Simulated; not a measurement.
# Ge2H3 (doublet): one geometry, many settings at distance Ge1–H3 = 1.548 Å

What do other methods and options give for Ge2H3 (doublet) at this geometry, and how long do they take?

Program: an electronic-structure code, Gaussian basis. Level of theory: the settings change from run to run. These are calculated values, not measurements.

25 further runs of the same task are left out: 1 for a known fault of the program, 1 for a mislabelled method, 15 that didn't finish, 8 set aside as unsound or not needed.

### 1 The system

The geometry derives from a PBE0/def2-TZVP stationary point (not a proven minimum). One bond is set to the value named and the two fragments are kept rigid. No spin-orbit coupling is included. The filled d shell of Ge may be among the frozen orbitals whatever the setting's name suggests; the logs give the count.

5 atoms, charge 0, spin multiplicity 2.

Atoms are counted from 1 here; the program's logs count them from 0.

Bond lengths: Ge1–Ge2 2.405 Å, Ge1–H3 1.548 Å, Ge1–H4 1.548 Å, Ge2–H5 1.595 Å. Angles: Ge2–Ge1–H3 130.0°, Ge2–Ge1–H4 123.8°, H3–Ge1–H4 106.2°, Ge1–Ge2–H5 87.5°.

As a file:

```xyz
5
Ge2H3
Ge    0.0000    0.0132    1.1812
Ge    0.0000   -0.0343   -1.2234
H     0.0000    1.2193    2.1518
H     0.0000   -1.2552    2.0686
H     0.0000    1.5605   -1.1845
```

### 2 MP2 on UHF/cc-pVDZ

File in.yaml:

```yaml
crystal:
  periodic: [false, false, false]
  atoms:
    - {symbol: Ge, position_ang: [0.000000, 0.013184, 1.181237]}
    - {symbol: Ge, position_ang: [0.000000, -0.034339, -1.223364]}
    - {symbol: H, position_ang: [0.000000, 1.219299, 2.151804]}
    - {symbol: H, position_ang: [0.000000, -1.255242, 2.068613]}
    - {symbol: H, position_ang: [0.000000, 1.560523, -1.184463]}
basis:
  gaussian: {orbitals: cc-pVDZ}
magnetization: {spin_polarized: true, initial_magnetization: 1}
correlation: {method: mp2, electrons: outside_noble_gas}
accuracy: high
```

Run with:

```sh
$ dft run in.yaml --threads 1 --pin off --events-out ev --progress --plain --max-ram 2393MiB
```

Output:

```text
Functional definition: HF
  name "HF"
  cite "Fock, Z. Phys. 61, 126 (1930) doi:10.1007/BF01340294"
  parent pbe
  exchange = exact_x
  correlation = 0
1481 factors; integrals over basis functions are off by at most 4.4e-9 eV
mean field evaluation 1: about -112990.7994 eV, gradient 7.0e0 eV
mean field evaluation 2: about -112990.8091 eV, gradient 7.0e0 eV
mean field evaluation 4: about -112991.4608 eV, gradient 8.4e-1 eV
mean field evaluation 8: about -112991.4936 eV, gradient 5.0e-2 eV
mean field evaluation 16: about -112990.7206 eV, gradient 3.9e0 eV
mean field -112991.49351371 eV, -4152.3607982436 hartree, gradient 1.3e-8 eV, S^2 0.762882; 2 other end points of the search recorded, 0 dependent functions left out
28 core orbitals not correlated: weight in the atoms' cores, before any rotation towards them, 0.999 or more for the frozen orbitals, at most 0.000 for the correlated occupied ones
reference -112991.49351371 eV, -4152.3607982436 hartree; 6, 5 occupied and 35, 36 virtual orbitals, 1481 factors
second order -4.40545355 eV of doubles, -0.00000000 eV of singles
Total energy: -112995.89896726 eV, -4152.5226956756 hartree
```

Wall time 3.9 s (1 thread of AMD EPYC 9R14, shared host).

From the report: ⟨S²⟩ of the determinant 0.763 (pure doublet: 0.75).

### 3 NEVPT2(1,2)/6-31G

in.yaml, as its differences from that of step 2:

```diff
@@ -9,5 +9,5 @@
 basis:
-  gaussian: {orbitals: cc-pVDZ}
-magnetization: {spin_polarized: true, initial_magnetization: 1}
-correlation: {method: mp2, electrons: outside_noble_gas}
-accuracy: high
+  gaussian: {orbitals: 6-31G}
+magnetization: {spin_polarized: false, initial_magnetization: 1}
+correlation: {method: sc_nevpt2, electrons: outside_noble_gas, active_space: {window: {electrons: 1, orbitals: 2}}}
+scf: {lower_state_search: off}
```

The command is unchanged.

Output, shortened:

```text
Functional definition: HF
  name "HF"
  cite "Fock, Z. Phys. 61, 126 (1930) doi:10.1007/BF01340294"
  parent pbe
[...]
596 factors; integrals over basis functions are off by at most 4.9e-4 eV
[...]
mean field -112974.22643316 eV, -4151.7262447376 hartree, gradient 7.4e-7 eV, S^2 0.750000; 0 other end points of the search recorded, 0 dependent functions left out
reference -112974.22643316 eV, -4151.7262447376 hartree; 34, 33 occupied and 30, 31 virtual orbitals, 596 factors
state -112974.22643316 eV, -4151.7262447376 hartree
state -112974.22643316 eV, -4151.7262447376 hartree; corrected -112976.76662845 eV, -4151.8195951928 hartree
WARN: 1 active orbitals are nearly empty or full. The corrections depend on them more than the energy does, and are more stable in an active space without them
Total energy: -112976.76662845 eV, -4151.8195951928 hartree
Checks for a lower state left out: stability, starts, cluster_reference, orbital_swaps, neighbouring_geometries, increment
```

Wall time 2.1 s (1 thread of AMD EPYC 9R14, shared host).

From the report: 2 determinants; active occupations 1.00, 0.00. The report marks this result as in doubt.

### 4 CCSD(T) on ROHF/def2-SVP

in.yaml, as its differences from that of step 3:

```diff
@@ -9,5 +9,4 @@
 basis:
-  gaussian: {orbitals: 6-31G}
+  gaussian: {orbitals: def2-SVP}
 magnetization: {spin_polarized: false, initial_magnetization: 1}
-correlation: {method: sc_nevpt2, electrons: outside_noble_gas, active_space: {window: {electrons: 1, orbitals: 2}}}
-scf: {lower_state_search: off}
+correlation: {method: ccsd_t, electrons: outside_noble_gas, diis_vectors: 4}
```

Launched as before.

Output, shortened:

```text
Functional definition: HF
  name "HF"
  cite "Fock, Z. Phys. 61, 126 (1930) doi:10.1007/BF01340294"
  parent pbe
[...]
783 factors; integrals over basis functions are off by at most 1.5e-3 eV
[...]
mean field -112978.80793661 eV, -4151.8946118841 hartree, gradient 1.8e-6 eV, S^2 0.750000; 4 other end points of the search recorded, 0 dependent functions left out
[...]
determinant -112978.80793661 eV, -4151.8946118841 hartree, with singles and doubles -112984.37771316 eV, -4152.0992973969 hartree
determinant -112977.13559514 eV, -4151.8331544685 hartree, with singles and doubles -112983.12478318 eV, -4152.0532530695 hartree
determinant -112975.72420402 eV, -4151.7812868013 hartree, with singles and doubles -112981.57107707 eV, -4151.9961554231 hartree
28 core orbitals not correlated: weight in the atoms' cores, before any rotation towards them, 0.999 or more for the frozen orbitals, at most 0.000 for the correlated occupied ones
reference -112978.80793661 eV, -4151.8946118841 hartree; 6, 5 occupied and 45, 46 virtual orbitals, 783 factors
second order -4.48673752 eV of doubles, -0.03651857 eV of singles
cycle   1  -5.56967974 eV  change    9.7e-5 eV  update   6.7e-4
[...]
cycle   7  -5.56965064 eV  change   -2.7e-6 eV  update   1.9e-6
perturbative correction -0.17951425 eV, -0.0065970270 hartree
Total energy: -112984.55710151 eV, -4152.1058897971 hartree
```

Run time: 9.5 s. Hardware: 1 thread of AMD EPYC 9R14, shared host.

From the report: correlation -5.7492 eV; T1 0.018; largest double amplitude 0.06.

### 5 BCCD(T) on ROHF/STO-3G

in.yaml, as its differences from that of step 4:

```diff
@@ -9,4 +9,4 @@
 basis:
-  gaussian: {orbitals: def2-SVP}
+  gaussian: {orbitals: STO-3G}
 magnetization: {spin_polarized: false, initial_magnetization: 1}
-correlation: {method: ccsd_t, electrons: outside_noble_gas, diis_vectors: 4}
+correlation: {method: bccd_t, electrons: all}
```

Same command.

Output, shortened:

```text
Functional definition: HF
  name "HF"
  cite "Fock, Z. Phys. 61, 126 (1930) doi:10.1007/BF01340294"
  parent pbe
[...]
393 factors; integrals over basis functions are off by at most 3.3e-5 eV
[...]
mean field -111706.93818108 eV, -4105.1542604725 hartree, gradient 8.2e-6 eV, S^2 0.750000; 3 other end points of the search recorded, 0 dependent functions left out
[...]
determinant -111706.93818108 eV, -4105.1542604725 hartree, with singles and doubles -111709.50789926 eV, -4105.2486958738 hartree
determinant -111704.69723085 eV, -4105.0719070704 hartree, with singles and doubles -111708.58677692 eV, -4105.2148452520 hartree
reference -111706.93818108 eV, -4105.1542604725 hartree; 34, 33 occupied and 5, 6 virtual orbitals, 393 factors
second order -1.71393447 eV of doubles, -0.02796855 eV of singles
cycle   1  -2.56934093 eV  change    3.8e-4 eV  update   5.3e-3
[...]
cycle   7  -2.56603335 eV  change    6.3e-6 eV  update   6.7e-5
perturbative correction -0.04426039 eV, -0.0016265392 hartree
Total energy: -111709.54847482 eV, -4105.2501869981 hartree
```

It took 5.5 s on 1 thread of AMD EPYC 9R14, shared host.

From the report: correlation -2.6103 eV; largest double amplitude 0.07.

### 6 NEVPT2(3,7)/STO-3G

in.yaml, as its differences from that of step 5:

```diff
@@ -9,4 +9,4 @@
 basis:
-  gaussian: {orbitals: STO-3G}
+  gaussian: {orbitals: STO-3G, point_charges: [{charge: -0.50, position_ang: [3.750, -0.433, 0.712]}]}
 magnetization: {spin_polarized: false, initial_magnetization: 1}
-correlation: {method: bccd_t, electrons: all}
+correlation: {method: sc_nevpt2, electrons: all, active_space: {window: {electrons: 3, orbitals: 7}}}
```

Launched as before.

Output:

```text
Functional definition: HF
  name "HF"
  cite "Fock, Z. Phys. 61, 126 (1930) doi:10.1007/BF01340294"
  parent pbe
  exchange = exact_x
  correlation = 0
393 factors; integrals over basis functions are off by at most 3.3e-5 eV
mean field evaluation 1: about -111706.3498 eV, gradient 8.0e0 eV
mean field evaluation 2: about -111706.3581 eV, gradient 8.0e0 eV
mean field evaluation 4: about -111707.0091 eV, gradient 1.3e0 eV
mean field evaluation 8: about -111707.0729 eV, gradient 2.7e-2 eV
mean field evaluation 16: about -111707.0703 eV, gradient 2.7e-1 eV
mean field -111707.07292867 eV, -4105.1592123551 hartree, gradient 9.9e-6 eV, S^2 0.750000; 1 other end points of the search recorded, 0 dependent functions left out
reference -111707.07292867 eV, -4105.1592123551 hartree; 34, 33 occupied and 5, 6 virtual orbitals, 393 factors
state -111707.58348382 eV, -4105.1779749109 hartree
state -111707.58348382 eV, -4105.1779749109 hartree; corrected -111708.72954500 eV, -4105.2200918822 hartree
Total energy: -111708.72954500 eV, -4105.2200918822 hartree
```

Wall time 1.3 s (1 thread of AMD EPYC 9R14, shared host).

From the report: 147 determinants; active occupations 1.96, 0.99, 0.03, 0.02, 0.00, 0.00, 0.00.

### 7 MP2 on ROHF/cc-pVDZ

in.yaml, as its differences from that of step 6:

```diff
@@ -9,4 +9,5 @@
 basis:
-  gaussian: {orbitals: STO-3G, point_charges: [{charge: -0.50, position_ang: [3.750, -0.433, 0.712]}]}
+  gaussian: {orbitals: cc-pVDZ}
 magnetization: {spin_polarized: false, initial_magnetization: 1}
-correlation: {method: sc_nevpt2, electrons: all, active_space: {window: {electrons: 3, orbitals: 7}}}
+correlation: {method: mp2, electrons: outside_noble_gas}
+scf: {lower_state_search: off}
```

Launched as before.

Output, shortened:

```text
Functional definition: HF
  name "HF"
  cite "Fock, Z. Phys. 61, 126 (1930) doi:10.1007/BF01340294"
  parent pbe
[...]
785 factors; integrals over basis functions are off by at most 1.2e-3 eV
[...]
mean field -112991.42565385 eV, -4152.3583044400 hartree, gradient 8.6e-6 eV, S^2 0.750000; 0 other end points of the search recorded, 0 dependent functions left out
28 core orbitals not correlated: weight in the atoms' cores, before any rotation towards them, 0.999 or more for the frozen orbitals, at most 0.000 for the correlated occupied ones
reference -112991.42565385 eV, -4152.3583044400 hartree; 6, 5 occupied and 35, 36 virtual orbitals, 785 factors
second order -4.44891071 eV of doubles, -0.03576984 eV of singles
Total energy: -112995.91033441 eV, -4152.5231134105 hartree
Checks for a lower state left out: stability, starts, cluster_reference, orbital_swaps, neighbouring_geometries, increment
```

Run time: 1 s. Hardware: 1 thread of AMD EPYC 9R14, shared host.

### 8 HF/6-31G

in.yaml, as its differences from that of step 7:

```diff
@@ -9,5 +9,7 @@
 basis:
-  gaussian: {orbitals: cc-pVDZ}
-magnetization: {spin_polarized: false, initial_magnetization: 1}
-correlation: {method: mp2, electrons: outside_noble_gas}
-scf: {lower_state_search: off}
+  gaussian: {orbitals: 6-31G}
+magnetization: {spin_polarized: true, initial_magnetization: 1}
+hamiltonian: {xc: hf}
+accuracy: high
+scf: {lower_state_search: light}
+output: {orbitals: {seedname: orbitals}}
```

Launched as before.

Output:

```text
Functional definition: HF
  name "HF"
  cite "Fock, Z. Phys. 61, 126 (1930) doi:10.1007/BF01340294"
  parent pbe
  exchange = exact_x
  correlation = 0
1090 factors; integrals over basis functions are off by at most 6.2e-9 eV
mean field evaluation 1: about -112973.6651 eV, gradient 6.3e0 eV
mean field evaluation 2: about -112973.7298 eV, gradient 6.4e0 eV
mean field evaluation 4: about -112974.2201 eV, gradient 1.3e0 eV
mean field evaluation 8: about -112974.2657 eV, gradient 2.1e-1 eV
mean field evaluation 16: about -112974.2700 eV, gradient 2.5e-8 eV
mean field evaluation 32: about -112973.8201 eV, gradient 2.1e0 eV
mean field evaluation 64: about -112974.2700 eV, gradient 2.8e-5 eV
mean field -112974.26996592 eV, -4151.7278445369 hartree, gradient 2.7e-8 eV, S^2 0.759430; 1 other end points of the search recorded, 0 dependent functions left out
reference -112974.26996592 eV, -4151.7278445369 hartree; 34, 33 occupied and 30, 31 virtual orbitals, 1090 factors
Total energy: -112974.26996592 eV, -4151.7278445369 hartree
```

It took 3 s on 1 thread of AMD EPYC 9R14, shared host.

From the report: ⟨S²⟩ of the determinant 0.759 (pure doublet: 0.75).

### 9 NEVPT2(1,8)/cc-pVDZ

in.yaml, as its differences from that of step 8:

```diff
@@ -9,7 +9,4 @@
 basis:
-  gaussian: {orbitals: 6-31G}
-magnetization: {spin_polarized: true, initial_magnetization: 1}
-hamiltonian: {xc: hf}
-accuracy: high
-scf: {lower_state_search: light}
-output: {orbitals: {seedname: orbitals}}
+  gaussian: {orbitals: cc-pVDZ, point_charges: [{charge: 0.50, position_ang: [4.529, 0.623, -0.550]}]}
+magnetization: {spin_polarized: false, initial_magnetization: 1}
+correlation: {method: sc_nevpt2, electrons: outside_noble_gas, active_space: {window: {electrons: 1, orbitals: 8}, states: [{multiplicity: 2, weights: [1, 1, 0.5]}]}}
```

The command is unchanged.

Output, shortened:

```text
Functional definition: HF
  name "HF"
  cite "Fock, Z. Phys. 61, 126 (1930) doi:10.1007/BF01340294"
  parent pbe
[...]
1391 factors; integrals over basis functions are off by at most 2.0e-7 eV
[...]
mean field -112991.39708902 eV, -4152.3572547016 hartree, gradient 4.9e-6 eV, S^2 0.750000; 1 other end points of the search recorded, 0 dependent functions left out
reference -112991.39708902 eV, -4152.3572547016 hartree; 34, 33 occupied and 35, 36 virtual orbitals, 1391 factors
state -112991.34557572 eV, -4152.3553616229 hartree
state -112988.28792456 eV, -4152.2429950154 hartree
state -112986.59248631 eV, -4152.1806888090 hartree
state -112991.34557572 eV, -4152.3553616229 hartree; corrected -112995.91772105 eV, -4152.5233848646 hartree
state -112988.28792456 eV, -4152.2429950154 hartree; corrected -112993.04201975 eV, -4152.4177047912 hartree
state -112986.59248631 eV, -4152.1806888090 hartree; corrected -112991.08987431 eV, -4152.3459647692 hartree
WARN: 5 active orbitals are nearly empty or full. The corrections depend on them more than the energy does, and are more stable in an active space without them
Total energy: -112993.80187118 eV, -4152.4456288162 hartree
```

Wall time 8 s (1 thread of AMD EPYC 9R14, shared host); peak memory 0.33 GiB.

From the report: 8 determinants; active occupations (of the averaged states) 0.40, 0.40, 0.20, 0.00, 0.00, 0.00, 0.00, 0.00. The report marks this result as in doubt.

### 10 CASCI(3,5)/STO-3G

File in.yaml:

```yaml
crystal:
  periodic: [false, false, false]
  atoms:
    - {symbol: Ge, position_ang: [0.000000, 0.013184, 1.181237]}
    - {symbol: Ge, position_ang: [0.000000, -0.034339, -1.223364]}
    - {symbol: H, position_ang: [0.000000, 1.219299, 2.151804]}
    - {symbol: H, position_ang: [0.000000, -1.255242, 2.068613]}
    - {symbol: H, position_ang: [0.000000, 1.560523, -1.184463]}
basis:
  gaussian: {orbitals: STO-3G}
magnetization: {spin_polarized: false, initial_magnetization: 1}
correlation: {active_space: {window: {electrons: 3, orbitals: 5}, fixed_orbitals: true}}
accuracy: high
output: {forces: true}
```

Launched as before.

Output, shortened:

```text
Functional definition: HF
  name "HF"
  cite "Fock, Z. Phys. 61, 126 (1930) doi:10.1007/BF01340294"
  parent pbe
[...]
529 factors; integrals over basis functions are off by at most 7.3e-9 eV
[...]
mean field -111706.93835325 eV, -4105.1542667995 hartree, gradient 2.7e-8 eV, S^2 0.750000; 3 other end points of the search recorded, 0 dependent functions left out
reference -111706.93835325 eV, -4105.1542667995 hartree; 34, 33 occupied and 5, 6 virtual orbitals, 529 factors
state -111707.27583386 eV, -4105.1666689834 hartree
[...]
Total energy: -111707.27583386 eV, -4105.1666689834 hartree
Atom 0 at     0.000000     0.013184     1.181237 Å, force     0.000000    -0.365099     1.913353 eV/Å
Atom 1 at     0.000000    -0.034339    -1.223364 Å, force     0.000000     2.427925     1.492173 eV/Å
Atom 2 at     0.000000     1.219299     2.151804 Å, force    -0.000000    -1.820413    -1.631031 eV/Å
Atom 3 at     0.000000    -1.255242     2.068613 Å, force    -0.000000     1.960579    -1.466825 eV/Å
Atom 4 at     0.000000     1.560523    -1.184463 Å, force     0.000000    -2.202992    -0.307671 eV/Å
Dipole moment:    -0.000000     0.039469     0.006102 e Å
```

Run time: 1.6 s. Hardware: 1 thread of AMD EPYC 9R14, shared host.

From the report: 26 determinants; active occupations 1.96, 0.99, 0.03, 0.02, 0.00.

### 11 The runs in one table

Where basis and cores are those of an earlier UCCSDT(Q)/cc-pVDZ run (-112997.1937 eV), and the state is the same kind, the miss against it is given. † marks a result that the program doubts.

```tsv
level	correlated	functions	energy (eV)	from UCCSDT(Q) (meV)	time
MP2 on UHF/cc-pVDZ	outside noble gas	69	-112995.8990	1294.8	3.9 s
NEVPT2(1,2)/6-31G †	outside noble gas	64	-112976.7666		2.1 s
CCSD(T) on ROHF/def2-SVP	outside noble gas	79	-112984.5571		9.5 s
BCCD(T) on ROHF/STO-3G	all	39	-111709.5485		5.5 s
NEVPT2(3,7)/STO-3G (beside a point charge)	all	39	-111708.7295		1.3 s
MP2 on ROHF/cc-pVDZ	outside noble gas	69	-112995.9103	1283.4	1 s
HF/6-31G		64	-112974.2700		3 s
NEVPT2(1,8)/cc-pVDZ (mean of several states, beside a point charge) †	outside noble gas	69	-112993.8019		8 s
CASCI(3,5)/STO-3G		39	-111707.2758		1.6 s
```

### 12 Summary of results

| quantity | value |
| --- | --- |
| runs | 9 |
| quickest | MP2 on ROHF/cc-pVDZ, 1 s |
| slowest | CCSD(T) on ROHF/def2-SVP, 9.5 s |

Total energies in different bases, with other cores or another treatment of relativity can't be set against each other. CCSD(T) on ROHF/def2-SVP took 10 times as long as MP2 on ROHF/cc-pVDZ; the jobs differ in more than the method. Among the correlated runs with a miss given, it spans +1283 to +1295 meV.
